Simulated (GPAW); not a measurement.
# YSc in GPAW: convergence with plane-wave cutoff (eV)

The system is YSc.

```
Y Sc
1.0
     3.52017    0.00000    0.00000
    -1.76008    3.04855    0.00000
     0.00000    0.00000    5.40412
Y Sc
1 1
Cartesian
  0.0000 0.0000 0.0000
  0.0000 2.0324 2.7021
```

The cell comes from a database or a generator and needn't be the stable form of this composition.

```yaml
Program: GPAW 26.7.0
Task: convergence study
Functional: PBEsol
Potentials_or_basis: PAW data sets generated in the run's folder for this functional
Cutoff: 200 eV
Basis: pw
k_mesh: 7 × 7 × 4
Occupations: fermi-dirac, width 0.05 eV
Spin: no spin polarisation
```

These are the settings of the first run; the series varies plane-wave cutoff (eV), with any setting tied to it.

Hardware: 1 thread of Arm Neoverse V2, on a shared host.

Task: The values tried are 200, 250, 300, 350, 400, 500, 600, 800, 1000, loosest first. From which on does the energy stay within 1 meV/atom of the tightest run that finished?

Result: From 600 on.

```csv
plane-wave cutoff (eV),"energy less the tightest run, at zero smearing (meV/atom)",pressure (GPa),SCF cycles,CPU time (s),peak memory (GiB)
200,407.78,-8.17,10,7.5,0.13
250,147.43,-5.39,10,8.4,0.13
300,54.07,-3.55,10,10,0.14
350,25.15,-2.91,10,11,0.14
400,13.52,-2.73,10,14,0.15
500,3.33,-2.58,10,16,0.16
600,0.53,-2.51,10,17,0.17
800,0.00,-2.49,10,30,0.2
1000,0.00,-2.49,10,41,0.23
```

Against the tightest run, the pressure stays within 0.1 GPa from 500 on. The tightest run that finished is the yardstick and may itself not be fully converged.
